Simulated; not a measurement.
**SnO₂: a line through a two-coordinate scan**

Aim: follow the energy of SnO2 (R-3m, No. 166; 9 atoms in the cell) along one coordinate, slide along a1 + a2 (5.570 Å), with the other held at opening across the cut = 0.40 Å.

Computed with an electronic-structure code (DFT LDA+D3(BJ), scalar-relativistic, plane waves, PAW, unless a step's input says otherwise).

**1. The starting structure**

Symmetry: R-3m, No. 166, trigonal system. The conventional cell has a = 3.216 Å, b = 3.216 Å, c = 11.515 Å, α = 90.00°, β = 90.00°, γ = 120.00°. Around Sn (site symmetry -3m) lie 6 O at 2.08 Å. O (site symmetry 3m) has 3 Sn at 2.08 Å in its first shell of neighbours.

As a file:

```cif
data_structure
_symmetry_space_group_name_H-M 'P 1'
_symmetry_Int_Tables_number 1
_cell_length_a 4.2639
_cell_length_b 4.2639
_cell_length_c 4.2639
_cell_angle_alpha 44.309
_cell_angle_beta 44.309
_cell_angle_gamma 44.309
_cell_volume 34.38
loop_
_atom_site_label
_atom_site_type_symbol
_atom_site_fract_x
_atom_site_fract_y
_atom_site_fract_z
_atom_site_occupancy
Sn1 Sn 0.50000 0.50000 0.50000 1
O1 O 0.24827 0.24827 0.24827 1
O2 O 0.75173 0.75173 0.75173 1
```

It goes back to an entry of the Materials Project, which need not be the stable form.

This cell was relaxed beforehand with the same method: volume 11.46 Å³/atom, gap on the mesh 1.42 eV.

**2. What is varied**

Rigid slide and opening across a plane, one cut a cell; the plane is (0 0 1) of the conventional cell, and the faces at the cut hold O and O.

The axes are (1) slide along a1 + a2 (5.570 Å): 6 values from 0.000 to 0.833, periodic; (2) opening across the cut: 5 values from −0.25 to 2.20 Å.

Nothing else is relaxed (rigid halves). Energies count from the perfect crystal. Points are written as (first, second).

**3. Grid point (0.000, 0.40 Å)**

File input.yaml:

```yaml
crystal:
  lattice:
    - [-3.2158867152, 0.0, 0.0]
    - [-1.6079433576, -2.7850395911, 0.0]
    - [0.0, 1.0e-10, 11.9154283105]
  atoms:
    - { symbol: Sn, position: [0.6666666667, 0.6666666667, 0.4831989318] }
    - { symbol: Sn, position: [0.0, 1.0, 0.1610555725] }
    - { symbol: Sn, position: [0.3333333333, 0.3333333333, 0.8053422911] }
    - { symbol: O, position: [0.6666666667, 0.6666666667, 0.2399154461] }
    - { symbol: O, position: [1.0, 1.0, 0.8842021647] }
    - { symbol: O, position: [0.3333333333, 0.3333333333, 0.5620588054] }
    - { symbol: O, position: [0.6666666667, 0.6666666667, 0.7264824175] }
    - { symbol: O, position: [1.0, 1.0, 0.4043390582] }
    - { symbol: O, position: [0.3333333333, 0.3333333333, 0.0821956989] }
basis:
  ecutwfc: 520.0
kpoints:
  mp_grid: { grid: [10, 10, 3] }
hamiltonian:
  xc: lda
  pseudopotentials: { kind: paw, paw: { folder: soft_1 } }
  dispersion: d3bj
scf:
  occupations: { method: gaussian, width: 0.05 }
output:
  forces: true
  stress: true
  eigenvalues: true
  write_density: true
  write_potential: true
  elf: true
  volumetric_format: npy
```

Run with:

```
$ dft run input.yaml --threads 2 --pin off --max-ram 4096MiB --backend cpu --events-out ev --progress --plain --runs-dir out
```

Log:

```text
Warning: <dir> the record states the generating functional pbe (its physics header spells it `PBE`), which answers neither for hamiltonian.xc's functional nor for the lda family's — results may be inconsistent (PPs are generated against a specific XC)
Warning: <dir> the record states the generating functional pbe (its physics header spells it `PBE`), which answers neither for hamiltonian.xc's functional nor for the lda family's — results may be inconsistent (PPs are generated against a specific XC)
Warning: the engine holds no damping parameters fitted to this dispersion correction and functional, so the run takes those fitted to pbe (hamiltonian.dispersion, under Limitations)
Warning: RAYON_NUM_THREADS=2 ignored (pool sized by the plan → 2); use --threads N
Engine: dft, aarch64-unknown-linux-gnu
Pseudopotentials: kind: paw
Pseudopotential: Sn, paw, valence charge 14, recommended cutoff 420 eV (normal), <dir>
Pseudopotential: O, paw, valence charge 6, recommended cutoff 420 eV (normal), <dir>
Functional definition: SPW92
  exchange = slater_x
  correlation = pw_c
Crystal: 9 atoms, lattice volume = 106.719 Å³
Basis set: ecut = 520 eV, 2823 PW (Γ)
Bands: 48, of which v1, the nominal top of the filled ones, is band 39 counted from 1 (38 counted from 0)
Symmetry: 12 space group operations
Space group: P-3m1 (ITA 164), of the structure as read, at distance tolerance 4.7e-5 Å
k-points: 36 of 300
Non-local potential: Sn, projectors of the file, l = 0: 2, l = 1: 2, l = 2: 2, l = 3: 1
Non-local potential: O, projectors of the file, l = 0: 2, l = 1: 2, l = 2: 1
PAW form: soft (Blöchl's): semilocal exchange-correlation on the pseudo side does not see the compensation charge
PAW frozen core: Sn, regenerated for the run's functional, and the local potential with it (the file was generated under x = pbe(κ = 0.804, μ = 0.2195149727645171), c = pbe(β = 0.06672455060314922))
PAW frozen core: O, regenerated for the run's functional, and the local potential with it (the file was generated under x = pbe(κ = 0.804, μ = 0.2195149727645171), c = pbe(β = 0.06672455060314922))
PAW one-centre angular grid: Sn, 590 points (default); XC on 64 Gauss nodes
PAW one-centre angular grid: O, 110 points (default); XC on 64 Gauss nodes
Initial density: superposition of atomic densities (chi_scale 0.1, normalization cell, long waves kept (reshape's long-wave potential 0.05 eV rms))
Initial wavefunctions: pseudopotential atomic-orbital guess
Functional: x = slater, c = lda
SCF iter   1: F=—  HF=-20972.189088 eV  |F-HF|=—  |Δ(HF+E_count)|=         —  Δρ=6.47e-2  dr2=3.62e0  ethr=3.10e-3  ⟨swp⟩=6.3  Hψ=7258  notcnv=0  defer=3
preconditioner: auto → Resta (q_TF=auto, 2.589 Å⁻¹)  ε∞=3.6  [insulator: Δε(μ)=1.935 eV  Ē_g=19.521 eV  σ=0.050 eV  W_gap=1.00  n_scr=38 (ndim 8)  ℏωp=31.7 eV  f_vac=0.010  D(μ)=0.00/eV (n_scr^D=0)  ε∞_Penn≈3.6]
SCF iter   2: F=—  HF=-20971.331907 eV  |F-HF|=—  |Δ(HF+E_count)|=   8.57e-1  Δρ=3.29e-2  dr2=8.04e-1  ethr=3.10e-3  ⟨swp⟩=2.9  Hψ=3535  notcnv=0  defer=108
SCF iter   3: F=—  HF=-20971.101303 eV  |F-HF|=—  |Δ(HF+E_count)|=   2.31e-1  Δρ=9.48e-3  dr2=1.10e-1  ethr=1.03e-3  ⟨swp⟩=3.4  Hψ=3265  notcnv=0  defer=108
SCF iter   4: F=—  HF=-20971.072514 eV  |F-HF|=—  |Δ(HF+E_count)|=   2.88e-2  Δρ=2.60e-3  dr2=6.45e-3  ethr=1.41e-4  ⟨swp⟩=2.0  Hψ=2482  notcnv=0  defer=108
SCF iter   5: F=—  HF=-20971.073170 eV  |F-HF|=—  |Δ(HF+E_count)|=   6.56e-4  Δρ=1.63e-3  dr2=2.67e-3  ethr=8.27e-6  ⟨swp⟩=2.0  Hψ=2323  notcnv=0  defer=108
SCF iter   6: F=—  HF=-20971.073020 eV  |F-HF|=—  |Δ(HF+E_count)|=   1.49e-4  Δρ=6.23e-4  dr2=3.92e-4  ethr=3.42e-6  ⟨swp⟩=2.1  Hψ=2195  notcnv=0  defer=108
SCF iter   7: F=—  HF=-20971.073063 eV  |F-HF|=—  |Δ(HF+E_count)|=   4.31e-5  Δρ=1.37e-4  dr2=2.07e-5  ethr=5.03e-7  ⟨swp⟩=2.1  Hψ=1976  notcnv=0  defer=108
SCF iter   8: F=—  HF=-20971.073068 eV  |F-HF|=—  |Δ(HF+E_count)|=   5.01e-6  Δρ=3.57e-5  dr2=1.02e-6  ethr=2.65e-8  ⟨swp⟩=2.0  Hψ=2288  notcnv=0  defer=108
SCF iter   9: F=—  HF=-20971.073068 eV  |F-HF|=—  |Δ(HF+E_count)|=   6.03e-8  Δρ=1.33e-5  dr2=1.53e-7  ethr=1.31e-9  ⟨swp⟩=2.0  Hψ=2459  notcnv=0  defer=108
SCF iter  10: F=-20971.073068 eV  HF=-20971.073068 eV  |F-HF|=8.15e-10  |Δ(HF+E_count)|=   7.27e-9  Δρ=2.29e-6  dr2=5.50e-9  ethr=1.28e-10  ⟨swp⟩=16.9  Hψ=12792  notcnv=0
SCF 1 converged in 10 iterations: F = -20971.073068 eV  dr2 = 5.50e-9
SCF converged after 10 iterations
Free energy (F): -20971.073068 eV
Harris-Foulkes:  -20971.073068 eV  (|F-HF|=8.15e-10)
Internal energy: -20971.073068 eV  (E = F + TS)
E sigma→0 (E₀):  -20971.073068 eV
Fermi energy:    9.974919 eV
--- Per-component energies (eV) ---
  E_band       = -183.564329
  E_kinetic    = 1525.518960
  E_local      = -4981.308313  (includes V_loc(G=0)·N_el)
  E_nonlocal   = 777.427711
  E_hartree    = 2270.389782
  E_xc         = -796.654919
  E_vxc        = -786.760693  (∫ρ·V_xc dr)
  E_paw        = -13598.892255  (= ΣΔE_a)
  E_vpaw       = -1259.222993  (= ΣTr[D̂ρ^β])
  E_aug_tail   = 0.001537  (compensation charges beyond the density's cutoff)
  E_ewald      = -6167.408216
  E_disp       = -2.003558  (pairwise vdW)
  E_core_change = 1.856202  (= ΣΔE_core)
  E_smearing   = -0.000000  (= −TS)
  E_closure    = 0.000000  (closes the sum)
  Σ components = -20971.073068   (vs F -20971.073068, Δ=0.00e0)
--- Forces (eV/Å), atoms counted from 1 ---
  atom   1  Sn     0.00000000    -0.00000000     0.00000000
  atom   2  Sn     0.00000000     0.00000000     0.08066572
  atom   3  Sn    -0.00000000    -0.00000000    -0.08066572
  atom   4  O      0.00000000    -0.00000000    -0.00368264
  atom   5  O      0.00000000     0.00000000     0.37220960
  atom   6  O     -0.00000000     0.00000000     0.00207441
  atom   7  O      0.00000000     0.00000000     0.00368264
  atom   8  O      0.00000000    -0.00000000    -0.00207441
  atom   9  O     -0.00000000    -0.00000000    -0.37220960
  max |Σ_I F_I| component: 2.76e-17 eV/Å
--- Stress (GPa, compression-positive) ---
       -1.272097       0.000000       0.000000
        0.000000      -1.272097       0.000000
        0.000000       0.000000      -0.755803
  P = ⅓ Tr σ = -1.1000 GPa (-11.000 kbar)
--- Band table (eV; the first three rows and the last of 36) ---
  k-point 0: bands = ["-11.1372", "-11.1208", "-11.1189", "-10.7951", "-10.7951", "-10.7805", "-10.7805", "-10.7800", "-10.7800", "-10.5377", "-10.5377", "-10.5256", "-10.5256", "-10.5253", "-10.5253", "-9.3948", "-9.0454", "-8.8811", "-7.3767", "-7.1765", "-6.7665", "4.9293", "5.3235", "5.3342", "7.1245", "7.1245", "7.2278", "7.2437", "7.2437", "7.4166", "7.5152", "7.5152", "7.6873", "7.6873", "7.8955", "7.8955", "7.9318", "7.9318", "9.1989", "10.7510", "12.5005", "12.8446", "14.4210", "14.9541", "15.1933", "19.5381", "19.5381", "20.0519"]
  k-point 1: bands = ["-11.1373", "-11.1206", "-11.1189", "-10.7950", "-10.7950", "-10.7807", "-10.7807", "-10.7798", "-10.7798", "-10.5377", "-10.5377", "-10.5257", "-10.5257", "-10.5252", "-10.5252", "-9.3660", "-9.1476", "-8.7902", "-7.4859", "-7.0333", "-6.8179", "4.9613", "5.1175", "5.5742", "6.8118", "7.1077", "7.1077", "7.2911", "7.2911", "7.4546", "7.4546", "7.7411", "7.7411", "7.8556", "7.8556", "7.9480", "7.9480", "8.0248", "8.7777", "11.1861", "11.9623", "13.1172", "14.5052", "14.7960", "15.2610", "19.5993", "19.5993", "19.8765"]
  k-point 2: bands = ["-11.0841", "-11.0674", "-11.0623", "-10.8855", "-10.8708", "-10.8686", "-10.7711", "-10.7566", "-10.7561", "-10.5613", "-10.5487", "-10.5481", "-10.5387", "-10.5265", "-10.5259", "-9.3309", "-8.9792", "-8.8204", "-7.1994", "-7.0069", "-6.6131", "4.8776", "4.9508", "5.0338", "6.3169", "6.6814", "6.7995", "6.8364", "7.0039", "7.0434", "7.1638", "7.4928", "7.8510", "7.8614", "7.9789", "8.0501", "8.1439", "8.3968", "9.1758", "11.4644", "12.7923", "13.0629", "14.8200", "15.2502", "15.4975", "18.8025", "19.5623", "19.7463"]
  k-point 35: bands = ["-11.3928", "-11.3751", "-11.3735", "-11.1714", "-11.1546", "-11.1538", "-10.5999", "-10.5861", "-10.5852", "-10.5682", "-10.5564", "-10.5550", "-10.5105", "-10.4991", "-10.4977", "-7.0273", "-6.9609", "-6.9032", "-6.3692", "-6.3034", "-6.2861", "1.7783", "1.9298", "1.9934", "4.2230", "4.6813", "4.8006", "4.8479", "5.2009", "5.3240", "5.9241", "6.2577", "6.3396", "8.2140", "8.5108", "8.6019", "8.6400", "8.8246", "8.8533", "15.1785", "15.2123", "15.2198", "18.2748", "18.3797", "18.5095", "19.1434", "19.3122", "19.4272"]
```

Wall time 12 s (2 threads of Arm Neoverse V1, shared host); peak memory 0.48 GiB.

Density in a lattice plane of the grid's cell (edges 3.22 and 11.92 Å, at 0.000 of the third edge), which holds Sn and O.

Ten even steps from '0' (0.02 e/Å³) to '9' (12.18 e/Å³):
```
000000
610001
310001
000000
000000
000000
000000
000000
000000
000000
200000
720002
100000
000000
000000
510001
930003
100000
000000
000000
```
Columns run along the first of these edges and rows up along the second, over one cell in 6 and 20 even steps from the bottom left corner. Atoms in the plane (fractional): Sn at (1.00, 0.16), O at (1.00, 0.88), O at (0.00, 0.40).

ELF in the same plane.

Values, 12 rows by 6 columns:
```
0.80 0.83 0.37 0.06 0.37 0.83
0.80 0.68 0.19 0.19 0.19 0.68
0.04 0.08 0.27 0.38 0.27 0.08
0.01 0.02 0.09 0.14 0.09 0.02
0.01 0.06 0.37 0.56 0.37 0.06
0.29 0.15 0.17 0.22 0.17 0.15
0.33 0.79 0.35 0.13 0.35 0.79
0.82 0.53 0.05 0.04 0.05 0.53
0.17 0.15 0.39 0.59 0.39 0.15
0.00 0.06 0.17 0.11 0.17 0.06
0.23 0.18 0.38 0.57 0.38 0.18
0.07 0.03 0.04 0.13 0.04 0.03
```
Columns run along the first of these edges and rows up along the second, over one cell in 6 and 12 even steps from the bottom left corner. Atoms in the plane (fractional): Sn at (1.00, 0.16), O at (1.00, 0.88), O at (0.00, 0.40).

Both are smooth fields of the valence electrons: close to the nuclei they are not physical.

Outside the cores ELF peaks at 0.88 beside O, off the lines to its neighbours, 0.6 Å from O; 0.87 in the shell around O, 0.6 Å from O.

On the map this point reads 132 mJ/m².

**4. Changing settings: starting moments, basis.precision f64, chi_scale 0.0, eigensolver.kind davidson, spin_polarized true, ecutwfc left out**

File input.yaml:

```yaml
crystal:
  lattice:
    - [-3.2158867152, 0.0, 0.0]
    - [-1.6079433576, -2.7850395911, 0.0]
    - [0.0, 1.0e-10, 11.9154283105]
  atoms:
    - { symbol: Sn, position: [0.6666666667, 0.6666666667, 0.4831989318], spin: 0.2 }
    - { symbol: Sn, position: [0.0, 1.0, 0.1610555725], spin: 0.2 }
    - { symbol: Sn, position: [0.3333333333, 0.3333333333, 0.8053422911], spin: 0.2 }
    - { symbol: O, position: [0.6666666667, 0.6666666667, 0.2399154461], spin: 0.2 }
    - { symbol: O, position: [1.0, 1.0, 0.8842021647], spin: 0.2 }
    - { symbol: O, position: [0.3333333333, 0.3333333333, 0.5620588054], spin: 0.2 }
    - { symbol: O, position: [0.6666666667, 0.6666666667, 0.7264824175], spin: 0.2 }
    - { symbol: O, position: [1.0, 1.0, 0.4043390582], spin: 0.2 }
    - { symbol: O, position: [0.3333333333, 0.3333333333, 0.0821956989], spin: 0.2 }
basis:
  precision: f64
kpoints:
  mp_grid: { grid: [10, 10, 3] }
hamiltonian:
  xc: lda
  pseudopotentials: { kind: paw, paw: { folder: soft_1 } }
  dispersion: d3bj
scf:
  occupations: { method: gaussian, width: 0.05 }
  initial_density: { chi_scale: 0.0 }
  eigensolver: { kind: davidson }
output:
  forces: true
  eigenvalues: true
  stress: true
magnetization:
  spin_polarized: true
```

Run with:

```
$ dft run input.yaml --threads 2 --pin off --max-ram 4096MiB --backend cpu --events-out ev --progress --plain --runs-dir out
```

Log (excerpt; [...] marks lines left out):

```text
Warning: <dir> the record states the generating functional pbe (its physics header spells it `PBE`), which answers neither for hamiltonian.xc's functional nor for the lda family's — results may be inconsistent (PPs are generated against a specific XC)
[...]
Warning: the engine holds no damping parameters fitted to this dispersion correction and functional, so the run takes those fitted to pbe (hamiltonian.dispersion, under Limitations)
Warning: RAYON_NUM_THREADS=2 ignored (pool sized by the plan → 2); use --threads N
[...]
[... 4 set-up lines as earlier in the session ...]
[...]
Crystal: 9 atoms, lattice volume = 106.719 Å³
Basis set: ecut = 420 eV, 2115 PW (Γ)
Bands: 49, of which v1, the nominal top of the filled ones, is band 39 counted from 1 (38 counted from 0)
[... 2 set-up lines as earlier in the session ...]
Magnetic group: BNS 164.85 (UNI 1315), of the structure as read, at distance tolerance 4.7e-5 Å
k-points: 36 of 300
[...]
Starting moments: Σ|m| = 1.8 μB on 9 of 9 sites
[...]
WARN: the starting moments were not kept: the SCF closed with an absolute magnetisation of 3.0e-6 μB, where they sum to 1.8 μB in size (9 sites). That is at most 0.1 of that sum. Measured as dr2_m measures the in/out step, that magnetisation stands 1.3e-12 eV from none, at or under the [...]
SCF converged after 14 iterations
Magnetization: 0.0000 μB (39.0000 up, 39.0000 down)
Absolute magnetization: 0.0000 μB (∫|ρ↑−ρ↓|, with the PAW one-centre terms)
Spin contamination: 0.0000 ħ² per cell (⟨S²⟩ above its minimum at these occupations)
[...]
Free energy (F): -20971.041970 eV
[...]
E sigma→0 (E₀):  -20971.041970 eV
Fermi energy:    9.974208 eV
[...]
--- Forces (eV/Å), atoms counted from 1 ---
  atom   1  Sn     0.00000000    -0.00000000     0.00000000
  atom   2  Sn     0.00000000     0.00000000     0.08092120
  atom   3  Sn    -0.00000000    -0.00000000    -0.08092120
  atom   4  O     -0.00000000    -0.00000000    -0.00328392
  atom   5  O      0.00000000     0.00000000     0.37318320
  atom   6  O      0.00000000     0.00000000     0.00236061
  atom   7  O      0.00000000     0.00000000     0.00328392
  atom   8  O      0.00000000    -0.00000000    -0.00236061
[...]
--- Stress (GPa, compression-positive) ---
       -1.269726       0.000000       0.000000
        0.000000      -1.269726       0.000000
        0.000000       0.000000      -0.759258
  P = ⅓ Tr σ = -1.0996 GPa (-10.996 kbar)
--- Band table (eV; the first three rows and the last of 72) ---
[...]
```

Run time: 24 s. Hardware: 2 threads of Arm Neoverse V1, shared host; peak memory 0.47 GiB.

```csv
run,ending,energy change,pressure (GPa),gap (eV),force (eV/Å),cycles,time
step 3,converged,0,-1.1,1.55,0.37,10,12 s
variant,converged,+3.5 meV/atom,-1.1,1.55,0.37,14,24 s
```

Changing the spin polarisation, arithmetic precision, start, solver and cutoff moves the energy by +3.5 meV/atom. The moments died out, so spin adds nothing to this shift.

**5. The run at (0.167, 0.40 Å)**

File input.yaml:

```yaml
crystal:
  lattice:
    - [-3.2158867152, 0.0, 0.0]
    - [-1.6079433576, -2.7850395911, 0.0]
    - [-0.8039716788, -0.4641732651, 11.9154283105]
  atoms:
    - { symbol: Sn, position: [0.5861335114, 0.5861335114, 0.4831989318] }
    - { symbol: Sn, position: [-0.0268425954, 0.9731574046, 0.1610555725] }
    - { symbol: Sn, position: [0.1991096182, 0.1991096182, 0.8053422911] }
    - { symbol: O, position: [0.626680759, 0.626680759, 0.2399154461] }
    - { symbol: O, position: [0.8526329726, 0.8526329726, 0.8842021647] }
    - { symbol: O, position: [0.2396568658, 0.2396568658, 0.5620588054] }
    - { symbol: O, position: [0.5455862638, 0.5455862638, 0.7264824175] }
    - { symbol: O, position: [0.932610157, 0.932610157, 0.4043390582] }
    - { symbol: O, position: [0.3196340502, 0.3196340502, 0.0821956989] }
basis:
  ecutwfc: 520.0
kpoints:
  mp_grid: { grid: [10, 10, 3] }
hamiltonian:
  xc: lda
  pseudopotentials: { kind: paw, paw: { folder: soft_1 } }
  dispersion: d3bj
scf:
  occupations: { method: gaussian, width: 0.05 }
output:
  forces: true
  stress: true
  eigenvalues: true
```

Run with:

```
$ dft run input.yaml --threads 2 --pin off --max-ram 4096MiB --backend cpu --events-out ev --progress --plain --runs-dir out
```

Log (excerpt; [...] marks lines left out):

```text
[...]
SCF converged after 8 iterations
Free energy (F): -20970.992568 eV
[...]
E sigma→0 (E₀):  -20970.992568 eV
Fermi energy:    10.007554 eV
[...]
--- Forces (eV/Å), atoms counted from 1 ---
  atom   1  Sn     0.00000000     0.00000000     0.00000000
  atom   2  Sn     0.05111317     0.02951020     0.21140403
  atom   3  Sn    -0.05111317    -0.02951020    -0.21140403
  atom   4  O      0.01281333     0.00739778    -0.00422264
  atom   5  O     -0.00398348    -0.00229986     0.30896771
  atom   6  O     -0.00018023    -0.00010406     0.00200817
  atom   7  O     -0.01281333    -0.00739778     0.00422264
  atom   8  O      0.00018023     0.00010406    -0.00200817
[...]
--- Stress (GPa, compression-positive) ---
       -1.830788      -0.518032       0.464145
       -0.518032      -1.232615       0.267974
        0.464145       0.267974       0.300827
  P = ⅓ Tr σ = -0.9209 GPa (-9.209 kbar)
--- Band table (eV; the first three rows and the last of 86) ---
[...]
```

Wall time 19 s (2 threads of Arm Neoverse V1, shared host); peak memory 0.65 GiB.

That is 276 mJ/m² from the zero.

(Continued in part 2 of 2.)
